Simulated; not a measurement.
# ZrS3: how settings move the results, part 2 of 3

Aim, for ZrS3: test the plane-wave cutoff.

DFT PBE, scalar-relativistic, plane waves, PAW. The steps go on from the part before.

## 7. Plane-wave cutoff set to 350 eV

The input, input.yaml:

```yaml
crystal:
  lattice:
    - [5.1784842734, 0.0, 0.0]
    - [0.0, 3.65162466, 0.0]
    - [-1.1882176588, 0.0, 9.120816197]
  atoms:
    - { symbol: Zr, position: [0.28475845, 0.75, 0.65178673] }
    - { symbol: Zr, position: [0.71524155, 0.25, 0.34821327] }
    - { symbol: S, position: [0.87426438, 0.75, 0.17590559] }
    - { symbol: S, position: [0.12573562, 0.25, 0.82409441] }
    - { symbol: S, position: [0.23786358, 0.25, 0.44720625] }
    - { symbol: S, position: [0.76213642, 0.75, 0.55279375] }
    - { symbol: S, position: [0.52338434, 0.25, 0.82381262] }
    - { symbol: S, position: [0.47661566, 0.75, 0.17618738] }
basis:
  ecutwfc: 350
kpoints:
  mp_grid: { grid: [6, 8, 4] }
hamiltonian:
  xc: pbe
scf:
  occupations: { method: gaussian, width: 0.02 }
output:
  forces: true
  stress: true
  eigenvalues: true
```

Launch:

```sh
dft run input.yaml --threads 2 --pin off --max-ram 5120MiB --backend cpu --events-out ev --progress --plain --runs-dir out
```

Log:

```text
Warning: basis.ecutwfc = 350 eV is below the records' recommended 420 eV, and the density's cutoff is lower with it unless basis.ecutrho_ratio is high enough to keep the records' density cutoff: compare with a run at a higher cutoff
Warning: RAYON_NUM_THREADS=2 ignored (pool sized by the plan → 2); use --threads N
Engine: dft, x86_64-unknown-linux-gnu
Pseudopotentials: kind: paw
Pseudopotential: Zr, paw, valence charge 12, recommended cutoff 420 eV (normal), Zr.paw
Pseudopotential: S, paw, valence charge 6, recommended cutoff 420 eV (normal), S.paw
Functional definition: PBE
  parameter kappa = 0.804
  parameter beta = 0.06672455060314922
  exchange = pbe_x(kappa = kappa, mu = beta*pi^2/3)
  correlation = pbe_c(beta = beta)
Crystal: 8 atoms, lattice volume = 172.474 Å³
Basis set: ecut = 350 eV, 2563 PW (Γ), exchange–correlation on 64×48×120 points (8 copies of the dense FFT grid, shifted against one another)
Bands: 38, of which v1, the nominal top of the filled ones, is band 30 counted from 1 (29 counted from 0)
Symmetry: 4 space group operations
Space group: P21/m (ITA 11), of the structure as read, at distance tolerance 5.6e-5 Å
k-points: 70 of 192
Non-local potential: Zr, projectors of the file, l = 0: 3, l = 1: 2, l = 2: 2, l = 3: 2
Non-local potential: S, projectors of the file, l = 0: 2, l = 1: 2, l = 2: 2
PAW form: soft (Blöchl's): semilocal exchange-correlation on the pseudo side does not see the compensation charge
PAW one-centre angular grid: Zr, 590 points (default); XC on 64 Gauss nodes
PAW one-centre angular grid: S, 110 points (default); XC on 64 Gauss nodes
Initial density: superposition of atomic densities (neutral atoms: chi_scale 0, normalization atom), corrected by the library's trained network
Initial wavefunctions: pseudopotential atomic-orbital guess
Functional: x = pbe(κ = 0.804, μ = 0.2195149727645171), c = pbe(β = 0.06672455060314922)
SCF iter   1: F=—  HF=-13789.860262 eV  |F-HF|=—  |Δ(HF+E_count)|=         —  Δρ=4.63e-3  dr2=8.91e-2  ethr=1.77e-3  ⟨swp⟩=6.4  Hψ=11479  notcnv=0
preconditioner: auto → Resta (q_TF=auto, 2.288 Å⁻¹)  ε∞=6.0  [insulator: Δε(μ)=1.148 eV  Ē_g=8.407 eV  σ=0.020 eV  W_gap=1.00  n_scr=40 (ndim 8)  ℏωp=18.8 eV  f_vac=0.023  D(μ)=0.00/eV (n_scr^D=0)  ε∞_Penn≈6.0]
SCF iter   2: F=—  HF=-13789.850884 eV  |F-HF|=—  |Δ(HF+E_count)|=   9.38e-3  Δρ=2.26e-3  dr2=1.01e-2  ethr=1.49e-4  ⟨swp⟩=2.0  Hψ=3586  notcnv=0  defer=179
SCF iter   3: F=—  HF=-13789.852506 eV  |F-HF|=—  |Δ(HF+E_count)|=   1.62e-3  Δρ=9.04e-4  dr2=1.74e-3  ethr=1.68e-5  ⟨swp⟩=2.4  Hψ=4152  notcnv=0  defer=109
automatic band count: iteration 3 solves 37 bands in place of 38: the levels show a gap, and the empty bands left out lie too high to hold charge; the band table lists the bands solved (type scf.n_extra_bands for more)
SCF iter   4: F=—  HF=-13789.852963 eV  |F-HF|=—  |Δ(HF+E_count)|=   4.57e-4  Δρ=2.00e-4  dr2=1.20e-4  ethr=2.90e-6  ⟨swp⟩=2.0  Hψ=3595  notcnv=0  defer=109
SCF iter   5: F=—  HF=-13789.852998 eV  |F-HF|=—  |Δ(HF+E_count)|=   3.42e-5  Δρ=7.80e-5  dr2=1.25e-5  ethr=2.01e-7  ⟨swp⟩=2.0  Hψ=3595  notcnv=0  defer=109
SCF iter   6: F=—  HF=-13789.853020 eV  |F-HF|=—  |Δ(HF+E_count)|=   2.24e-5  Δρ=1.95e-5  dr2=9.38e-7  ethr=2.09e-8  ⟨swp⟩=2.0  Hψ=3907  notcnv=0  defer=109
SCF iter   7: F=-13789.853021 eV  HF=-13789.853021 eV  |F-HF|=7.70e-8  |Δ(HF+E_count)|=   1.19e-6  Δρ=4.88e-6  dr2=6.37e-8  ethr=1.67e-10  ⟨swp⟩=9.9  Hψ=12307  notcnv=0
SCF 1 converged in 7 iterations: F = -13789.853021 eV  dr2 = 6.37e-8
SCF converged after 7 iterations
Free energy (F): -13789.853021 eV
Harris-Foulkes:  -13789.853021 eV  (|F-HF|=7.70e-8)
Internal energy: -13789.853021 eV  (E = F + TS)
E sigma→0 (E₀):  -13789.853021 eV
Fermi energy:    7.538081 eV
--- Per-component energies (eV) ---
  E_band       = -324.454371
  E_kinetic    = 1308.579007
  E_local      = -3161.145599  (includes V_loc(G=0)·N_el)
  E_nonlocal   = 327.913066
  E_hartree    = 1149.265371
  E_xc         = -908.443262
  E_vxc        = -909.636038  (∫ρ·V_xc dr)
  E_paw        = -9508.500753  (= ΣΔE_a)
  E_vpaw       = -188.691024  (= ΣTr[D̂ρ^β])
  E_aug_tail   = 0.000169  (compensation charges beyond the density's cutoff)
  E_ewald      = -2997.521021
  E_smearing   = -0.000000  (= −TS)
  E_closure    = 0.000000  (closes the sum)
  Σ components = -13789.853021   (vs F -13789.853021, Δ=0.00e0)
--- Forces (eV/Å), atoms counted from 1 ---
  atom   1  Zr    -0.00254734     0.00000000    -0.05258747
  atom   2  Zr     0.00254734     0.00000000     0.05258747
  atom   3  S      0.36953148     0.00000000     0.01450241
  atom   4  S     -0.36953148     0.00000000    -0.01450241
  atom   5  S      0.00032880     0.00000000    -0.06732841
  atom   6  S     -0.00032880     0.00000000     0.06732841
  atom   7  S      0.36739312     0.00000000    -0.02641713
  atom   8  S     -0.36739312     0.00000000     0.02641713
  max |Σ_I F_I| component: 5.55e-17 eV/Å
--- Stress (GPa, compression-positive) ---
        1.712333       0.000000       0.032683
        0.000000       0.398478       0.000000
        0.032684       0.000000       0.855050
  P = ⅓ Tr σ = 0.9886 GPa (9.886 kbar)
--- Band table (eV; the first three rows and the last of 70) ---
  k-point 0: bands = ["-41.6473", "-41.6443", "-19.8125", "-19.7717", "-19.6606", "-19.6502", "-19.5884", "-19.5609", "-7.9722", "-7.7455", "-5.3235", "-4.2292", "-2.9937", "-2.9701", "1.4082", "1.6866", "2.5054", "2.7441", "2.8111", "3.4788", "3.6235", "4.7129", "5.0824", "6.0007", "6.5246", "6.5312", "6.5811", "6.6516", "6.8492", "6.9536", "8.1948", "8.5785", "10.3426", "10.4280", "10.7304", "10.9883", "11.1036"]
  k-point 1: bands = ["-41.6473", "-41.6443", "-19.8124", "-19.7718", "-19.6606", "-19.6502", "-19.5884", "-19.5609", "-7.9448", "-7.7778", "-5.3156", "-4.2292", "-2.9954", "-2.9685", "1.4592", "1.6958", "2.0947", "2.8074", "3.1685", "3.4905", "3.6056", "4.7784", "5.1031", "5.8364", "6.4441", "6.5296", "6.6457", "6.6713", "6.8250", "6.9384", "8.1455", "8.6380", "10.3334", "10.4378", "10.6806", "10.9947", "11.0917"]
  k-point 2: bands = ["-41.6473", "-41.6443", "-19.8123", "-19.7718", "-19.6606", "-19.6502", "-19.5884", "-19.5609", "-7.8974", "-7.8299", "-5.3077", "-4.2293", "-2.9969", "-2.9671", "1.5665", "1.6948", "1.8263", "2.8076", "3.4007", "3.5072", "3.5829", "4.9007", "5.1242", "5.6049", "6.4280", "6.5360", "6.6378", "6.6953", "6.8010", "6.9284", "8.1131", "8.6812", "10.3229", "10.4476", "10.6489", "10.9857", "11.0676"]
  k-point 69: bands = ["-41.6349", "-41.6349", "-19.8728", "-19.8728", "-19.7424", "-19.7424", "-19.5590", "-19.5590", "-7.4341", "-7.4341", "-4.4197", "-4.4197", "-3.5056", "-3.5056", "2.0544", "2.0544", "3.3095", "3.3095", "3.7511", "3.7511", "3.9126", "3.9126", "4.1242", "4.1242", "5.1699", "5.1699", "5.5291", "5.5291", "6.0312", "6.0312", "8.9721", "8.9721", "10.2682", "10.2682", "10.4477", "10.4477", "11.1354"]
```

It took 11 s on 2 threads of Intel Xeon at 2.70GHz, shared host; peak memory 0.58 GiB.

Read-out: -1723.7316 eV/atom at zero smearing, pressure 0.99 GPa, largest force 0.370 eV/Å and a gap of 1.15 eV on the mesh. The log warns that the cutoff lies under the recommended one.

## 8. Plane-wave cutoff set to 380 eV

Edit input.yaml of step 7 so:

```diff
@@ -15,3 +15,3 @@
 basis:
-  ecutwfc: 350
+  ecutwfc: 380
 kpoints:
```

Launch:

```sh
dft run input.yaml --threads 2 --pin off --max-ram 5120MiB --backend cpu --events-out ev --progress --plain --runs-dir out
```

Log:

```text
Warning: basis.ecutwfc = 380 eV is below the records' recommended 420 eV, and the density's cutoff is lower with it unless basis.ecutrho_ratio is high enough to keep the records' density cutoff: compare with a run at a higher cutoff
Warning: RAYON_NUM_THREADS=2 ignored (pool sized by the plan → 2); use --threads N
[... 9 set-up lines as earlier in the session ...]
Crystal: 8 atoms, lattice volume = 172.474 Å³
Basis set: ecut = 380 eV, 2897 PW (Γ), exchange–correlation on 72×48×120 points (8 copies of the dense FFT grid, shifted against one another)
Bands: 38, of which v1, the nominal top of the filled ones, is band 30 counted from 1 (29 counted from 0)
[... 2 set-up lines as earlier in the session ...]
k-points: 70 of 192
[... 8 set-up lines as earlier in the session ...]
SCF iter   1: F=—  HF=-13789.872320 eV  |F-HF|=—  |Δ(HF+E_count)|=         —  Δρ=4.63e-3  dr2=8.91e-2  ethr=1.77e-3  ⟨swp⟩=6.3  Hψ=11536  notcnv=0
preconditioner: auto → Resta (q_TF=auto, 2.288 Å⁻¹)  ε∞=6.0  [insulator: Δε(μ)=1.148 eV  Ē_g=8.407 eV  σ=0.020 eV  W_gap=1.00  n_scr=40 (ndim 8)  ℏωp=18.8 eV  f_vac=0.022  D(μ)=0.00/eV (n_scr^D=0)  ε∞_Penn≈6.0]
SCF iter   2: F=—  HF=-13789.863124 eV  |F-HF|=—  |Δ(HF+E_count)|=   9.20e-3  Δρ=2.26e-3  dr2=1.01e-2  ethr=1.48e-4  ⟨swp⟩=2.0  Hψ=3589  notcnv=0  defer=179
SCF iter   3: F=—  HF=-13789.864798 eV  |F-HF|=—  |Δ(HF+E_count)|=   1.67e-3  Δρ=9.03e-4  dr2=1.74e-3  ethr=1.69e-5  ⟨swp⟩=2.5  Hψ=4206  notcnv=0  defer=109
automatic band count: iteration 3 solves 37 bands in place of 38: the levels show a gap, and the empty bands left out lie too high to hold charge; the band table lists the bands solved (type scf.n_extra_bands for more)
SCF iter   4: F=—  HF=-13789.865261 eV  |F-HF|=—  |Δ(HF+E_count)|=   4.63e-4  Δρ=1.99e-4  dr2=1.19e-4  ethr=2.90e-6  ⟨swp⟩=2.0  Hψ=3603  notcnv=0  defer=109
SCF iter   5: F=—  HF=-13789.865295 eV  |F-HF|=—  |Δ(HF+E_count)|=   3.42e-5  Δρ=7.77e-5  dr2=1.25e-5  ethr=1.99e-7  ⟨swp⟩=2.0  Hψ=3595  notcnv=0  defer=109
SCF iter   6: F=—  HF=-13789.865342 eV  |F-HF|=—  |Δ(HF+E_count)|=   4.72e-5  Δρ=1.92e-5  dr2=9.24e-7  ethr=2.09e-8  ⟨swp⟩=2.0  Hψ=3881  notcnv=0  defer=109
SCF iter   7: F=-13789.865343 eV  HF=-13789.865343 eV  |F-HF|=7.37e-8  |Δ(HF+E_count)|=   1.19e-6  Δρ=4.68e-6  dr2=6.09e-8  ethr=1.67e-10  ⟨swp⟩=10.0  Hψ=12582  notcnv=0
SCF 1 converged in 7 iterations: F = -13789.865343 eV  dr2 = 6.09e-8
SCF converged after 7 iterations
Free energy (F): -13789.865343 eV
Harris-Foulkes:  -13789.865343 eV  (|F-HF|=7.37e-8)
Internal energy: -13789.865343 eV  (E = F + TS)
E sigma→0 (E₀):  -13789.865343 eV
Fermi energy:    7.537856 eV
--- Per-component energies (eV) ---
  E_band       = -324.450945
  E_kinetic    = 1308.620418
  E_local      = -3161.148860  (includes V_loc(G=0)·N_el)
  E_nonlocal   = 327.839275
  E_hartree    = 1149.271470
  E_xc         = -908.461570
  E_vxc        = -909.652494  (∫ρ·V_xc dr)
  E_paw        = -9508.465144  (= ΣΔE_a)
  E_vpaw       = -188.647570  (= ΣTr[D̂ρ^β])
  E_aug_tail   = 0.000088  (compensation charges beyond the density's cutoff)
  E_ewald      = -2997.521021
  E_smearing   = -0.000000  (= −TS)
  E_closure    = -0.000000  (closes the sum)
  Σ components = -13789.865343   (vs F -13789.865343, Δ=0.00e0)
--- Forces (eV/Å), atoms counted from 1 ---
  atom   1  Zr    -0.00257031     0.00000000    -0.05198837
  atom   2  Zr     0.00257031     0.00000000     0.05198837
  atom   3  S      0.36738588     0.00000000     0.01507477
  atom   4  S     -0.36738588     0.00000000    -0.01507477
  atom   5  S      0.00032046     0.00000000    -0.06725281
  atom   6  S     -0.00032046     0.00000000     0.06725281
  atom   7  S      0.36525049     0.00000000    -0.02710848
  atom   8  S     -0.36525049     0.00000000     0.02710848
  max |Σ_I F_I| component: 5.55e-17 eV/Å
--- Stress (GPa, compression-positive) ---
        1.699614       0.000000       0.032818
        0.000000       0.394209       0.000000
        0.032818       0.000000       0.849571
  P = ⅓ Tr σ = 0.9811 GPa (9.811 kbar)
--- Band table (eV; the first three rows and the last of 70) ---
  k-point 0: bands = ["-41.6466", "-41.6436", "-19.8120", "-19.7712", "-19.6601", "-19.6497", "-19.5880", "-19.5605", "-7.9722", "-7.7454", "-5.3236", "-4.2293", "-2.9937", "-2.9703", "1.4081", "1.6865", "2.5054", "2.7441", "2.8110", "3.4789", "3.6235", "4.7127", "5.0822", "6.0002", "6.5245", "6.5310", "6.5810", "6.6515", "6.8488", "6.9532", "8.1946", "8.5785", "10.3423", "10.4275", "10.7304", "10.9880", "11.1035"]
  k-point 1: bands = ["-41.6466", "-41.6436", "-19.8119", "-19.7712", "-19.6601", "-19.6497", "-19.5880", "-19.5605", "-7.9447", "-7.7777", "-5.3157", "-4.2294", "-2.9954", "-2.9686", "1.4592", "1.6957", "2.0947", "2.8074", "3.1685", "3.4906", "3.6056", "4.7783", "5.1029", "5.8359", "6.4439", "6.5296", "6.6456", "6.6712", "6.8246", "6.9379", "8.1454", "8.6380", "10.3332", "10.4373", "10.6807", "10.9944", "11.0916"]
  k-point 2: bands = ["-41.6466", "-41.6436", "-19.8118", "-19.7713", "-19.6601", "-19.6497", "-19.5880", "-19.5605", "-7.8973", "-7.8299", "-5.3077", "-4.2294", "-2.9970", "-2.9671", "1.5665", "1.6947", "1.8263", "2.8075", "3.4007", "3.5072", "3.5829", "4.9005", "5.1239", "5.6046", "6.4279", "6.5360", "6.6376", "6.6952", "6.8008", "6.9279", "8.1129", "8.6812", "10.3228", "10.4470", "10.6489", "10.9855", "11.0674"]
  k-point 69: bands = ["-41.6342", "-41.6342", "-19.8723", "-19.8723", "-19.7419", "-19.7419", "-19.5586", "-19.5586", "-7.4340", "-7.4340", "-4.4200", "-4.4200", "-3.5058", "-3.5058", "2.0544", "2.0544", "3.3094", "3.3094", "3.7510", "3.7510", "3.9125", "3.9125", "4.1241", "4.1241", "5.1697", "5.1697", "5.5290", "5.5290", "6.0311", "6.0311", "8.9716", "8.9716", "10.2678", "10.2678", "10.4480", "10.4480", "11.1348"]
```

Wall time 13 s (2 threads of Intel Xeon at 2.70GHz, shared host); peak memory 0.61 GiB.

Read-out: -1723.7332 eV/atom at zero smearing, pressure 0.98 GPa, largest force 0.368 eV/Å and a gap of 1.15 eV on the mesh. The log warns that the cutoff lies under the recommended one.

## 9. Plane-wave cutoff: 460 eV

Edit input.yaml of step 8 so:

```diff
@@ -15,3 +15,3 @@
 basis:
-  ecutwfc: 380
+  ecutwfc: 460
 kpoints:
```

Launch:

```sh
dft run input.yaml --threads 2 --pin off --max-ram 5120MiB --backend cpu --events-out ev --progress --plain --runs-dir out
```

Log:

```text
Warning: RAYON_NUM_THREADS=2 ignored (pool sized by the plan → 2); use --threads N
[... 9 set-up lines as earlier in the session ...]
Crystal: 8 atoms, lattice volume = 172.474 Å³
Basis set: ecut = 460 eV, 3867 PW (Γ), exchange–correlation on 80×54×144 points (8 copies of the dense FFT grid, shifted against one another)
Bands: 38, of which v1, the nominal top of the filled ones, is band 30 counted from 1 (29 counted from 0)
[... 2 set-up lines as earlier in the session ...]
k-points: 70 of 192
[... 8 set-up lines as earlier in the session ...]
SCF iter   1: F=—  HF=-13789.877640 eV  |F-HF|=—  |Δ(HF+E_count)|=         —  Δρ=4.64e-3  dr2=8.89e-2  ethr=1.77e-3  ⟨swp⟩=6.3  Hψ=11621  notcnv=0  defer=1
preconditioner: auto → Resta (q_TF=auto, 2.288 Å⁻¹)  ε∞=6.0  [insulator: Δε(μ)=1.148 eV  Ē_g=8.407 eV  σ=0.020 eV  W_gap=1.00  n_scr=40 (ndim 8)  ℏωp=18.8 eV  f_vac=0.022  D(μ)=0.00/eV (n_scr^D=0)  ε∞_Penn≈6.0]
SCF iter   2: F=—  HF=-13789.868809 eV  |F-HF|=—  |Δ(HF+E_count)|=   8.83e-3  Δρ=2.27e-3  dr2=1.02e-2  ethr=1.48e-4  ⟨swp⟩=2.2  Hψ=3619  notcnv=0  defer=179
SCF iter   3: F=—  HF=-13789.870575 eV  |F-HF|=—  |Δ(HF+E_count)|=   1.77e-3  Δρ=9.02e-4  dr2=1.72e-3  ethr=1.69e-5  ⟨swp⟩=2.6  Hψ=4310  notcnv=0  defer=109
automatic band count: iteration 3 solves 37 bands in place of 38: the levels show a gap, and the empty bands left out lie too high to hold charge; the band table lists the bands solved (type scf.n_extra_bands for more)
SCF iter   4: F=—  HF=-13789.871049 eV  |F-HF|=—  |Δ(HF+E_count)|=   4.74e-4  Δρ=1.99e-4  dr2=1.19e-4  ethr=2.87e-6  ⟨swp⟩=2.1  Hψ=3626  notcnv=0  defer=109
SCF iter   5: F=—  HF=-13789.871086 eV  |F-HF|=—  |Δ(HF+E_count)|=   3.69e-5  Δρ=7.76e-5  dr2=1.25e-5  ethr=1.99e-7  ⟨swp⟩=2.0  Hψ=3655  notcnv=0  defer=109
SCF iter   6: F=—  HF=-13789.871274 eV  |F-HF|=—  |Δ(HF+E_count)|=   1.88e-4  Δρ=1.93e-5  dr2=9.26e-7  ethr=2.09e-8  ⟨swp⟩=2.0  Hψ=3881  notcnv=0  defer=109
SCF iter   7: F=-13789.871275 eV  HF=-13789.871275 eV  |F-HF|=7.48e-8  |Δ(HF+E_count)|=   1.22e-6  Δρ=4.73e-6  dr2=6.08e-8  ethr=1.67e-10  ⟨swp⟩=10.1  Hψ=12744  notcnv=0
SCF 1 converged in 7 iterations: F = -13789.871275 eV  dr2 = 6.08e-8
SCF converged after 7 iterations
Free energy (F): -13789.871275 eV
Harris-Foulkes:  -13789.871275 eV  (|F-HF|=7.48e-8)
Internal energy: -13789.871275 eV  (E = F + TS)
E sigma→0 (E₀):  -13789.871275 eV
Fermi energy:    7.537717 eV
--- Per-component energies (eV) ---
  E_band       = -324.454883
  E_kinetic    = 1308.630241
  E_local      = -3161.138727  (includes V_loc(G=0)·N_el)
  E_nonlocal   = 327.809098
  E_hartree    = 1149.270748
  E_xc         = -908.467178
  E_vxc        = -909.657474  (∫ρ·V_xc dr)
  E_paw        = -9508.454491  (= ΣΔE_a)
  E_vpaw       = -188.634749  (= ΣTr[D̂ρ^β])
  E_aug_tail   = 0.000055  (compensation charges beyond the density's cutoff)
  E_ewald      = -2997.521021
  E_smearing   = -0.000000  (= −TS)
  E_closure    = 0.000000  (closes the sum)
  Σ components = -13789.871275   (vs F -13789.871275, Δ=0.00e0)
--- Forces (eV/Å), atoms counted from 1 ---
  atom   1  Zr    -0.00257238     0.00000000    -0.05182903
  atom   2  Zr     0.00257238     0.00000000     0.05182903
  atom   3  S      0.36593989     0.00000000     0.01595566
  atom   4  S     -0.36593989     0.00000000    -0.01595566
  atom   5  S      0.00032760     0.00000000    -0.06672659
  atom   6  S     -0.00032760     0.00000000     0.06672659
  atom   7  S      0.36381151     0.00000000    -0.02799296
  atom   8  S     -0.36381151     0.00000000     0.02799296
  max |Σ_I F_I| component: 0.00e0 eV/Å
--- Stress (GPa, compression-positive) ---
        1.686952       0.000000       0.032794
        0.000000       0.383804       0.000000
        0.032794       0.000000       0.839382
  P = ⅓ Tr σ = 0.9700 GPa (9.700 kbar)
--- Band table (eV; the first three rows and the last of 70) ---
  k-point 0: bands = ["-41.6469", "-41.6439", "-19.8118", "-19.7710", "-19.6600", "-19.6496", "-19.5881", "-19.5605", "-7.9722", "-7.7454", "-5.3237", "-4.2294", "-2.9938", "-2.9704", "1.4081", "1.6864", "2.5053", "2.7440", "2.8110", "3.4789", "3.6235", "4.7126", "5.0819", "5.9999", "6.5244", "6.5309", "6.5809", "6.6514", "6.8485", "6.9530", "8.1946", "8.5785", "10.3423", "10.4272", "10.7306", "10.9879", "11.1036"]
  k-point 1: bands = ["-41.6469", "-41.6439", "-19.8118", "-19.7711", "-19.6600", "-19.6496", "-19.5881", "-19.5605", "-7.9447", "-7.7776", "-5.3157", "-4.2294", "-2.9955", "-2.9686", "1.4591", "1.6956", "2.0947", "2.8074", "3.1684", "3.4906", "3.6056", "4.7781", "5.1027", "5.8357", "6.4438", "6.5294", "6.6455", "6.6711", "6.8243", "6.9377", "8.1453", "8.6380", "10.3332", "10.4370", "10.6808", "10.9943", "11.0917"]
  k-point 2: bands = ["-41.6469", "-41.6439", "-19.8117", "-19.7712", "-19.6600", "-19.6496", "-19.5881", "-19.5605", "-7.8972", "-7.8299", "-5.3078", "-4.2295", "-2.9970", "-2.9671", "1.5664", "1.6946", "1.8263", "2.8075", "3.4006", "3.5071", "3.5829", "4.9004", "5.1237", "5.6043", "6.4277", "6.5359", "6.6375", "6.6951", "6.8004", "6.9277", "8.1129", "8.6813", "10.3227", "10.4468", "10.6490", "10.9853", "11.0672"]
  k-point 69: bands = ["-41.6345", "-41.6345", "-19.8722", "-19.8722", "-19.7418", "-19.7418", "-19.5587", "-19.5587", "-7.4339", "-7.4339", "-4.4200", "-4.4200", "-3.5059", "-3.5059", "2.0544", "2.0544", "3.3093", "3.3093", "3.7510", "3.7510", "3.9124", "3.9124", "4.1240", "4.1240", "5.1696", "5.1696", "5.5288", "5.5288", "6.0310", "6.0310", "8.9714", "8.9714", "10.2676", "10.2676", "10.4482", "10.4482", "11.1345"]
```

Wall time 16 s (2 threads of Intel Xeon at 2.70GHz, shared host); peak memory 0.72 GiB.

Result: -1723.7339 eV/atom at zero smearing, pressure 0.97 GPa, largest force 0.366 eV/Å and a gap of 1.15 eV on the mesh.

## 10. Plane-wave cutoff set to 520 eV

Edit input.yaml of step 9 so:

```diff
@@ -15,3 +15,3 @@
 basis:
-  ecutwfc: 460
+  ecutwfc: 520
 kpoints:
```

Launch:

```sh
dft run input.yaml --threads 2 --pin off --max-ram 5120MiB --backend cpu --events-out ev --progress --plain --runs-dir out
```

Log, cut to the lines that bear on the results:

```text
[...]
SCF converged after 7 iterations
Free energy (F): -13789.872202 eV
[...]
E sigma→0 (E₀):  -13789.872202 eV
Fermi energy:    7.537703 eV
[...]
--- Forces (eV/Å), atoms counted from 1 ---
  atom   1  Zr    -0.00257152     0.00000000    -0.05181381
  atom   2  Zr     0.00257152     0.00000000     0.05181381
  atom   3  S      0.36577597     0.00000000     0.01606608
  atom   4  S     -0.36577597     0.00000000    -0.01606608
  atom   5  S      0.00032721     0.00000000    -0.06667159
  atom   6  S     -0.00032721     0.00000000     0.06667159
  atom   7  S      0.36364544     0.00000000    -0.02809016
  atom   8  S     -0.36364544     0.00000000     0.02809016
[...]
--- Stress (GPa, compression-positive) ---
        1.686127       0.000000       0.032793
        0.000000       0.382685       0.000000
        0.032793       0.000000       0.838535
  P = ⅓ Tr σ = 0.9691 GPa (9.691 kbar)
--- Band table (eV; the first three rows and the last of 70) ---
[...]
```

Run time: 18 s. Hardware: 2 threads of Intel Xeon at 2.70GHz, shared host; peak memory 0.79 GiB.

Result: -1723.7340 eV/atom at zero smearing, pressure 0.97 GPa, largest force 0.366 eV/Å and a gap of 1.15 eV on the mesh.

(Part 2 of 3 ends here.)
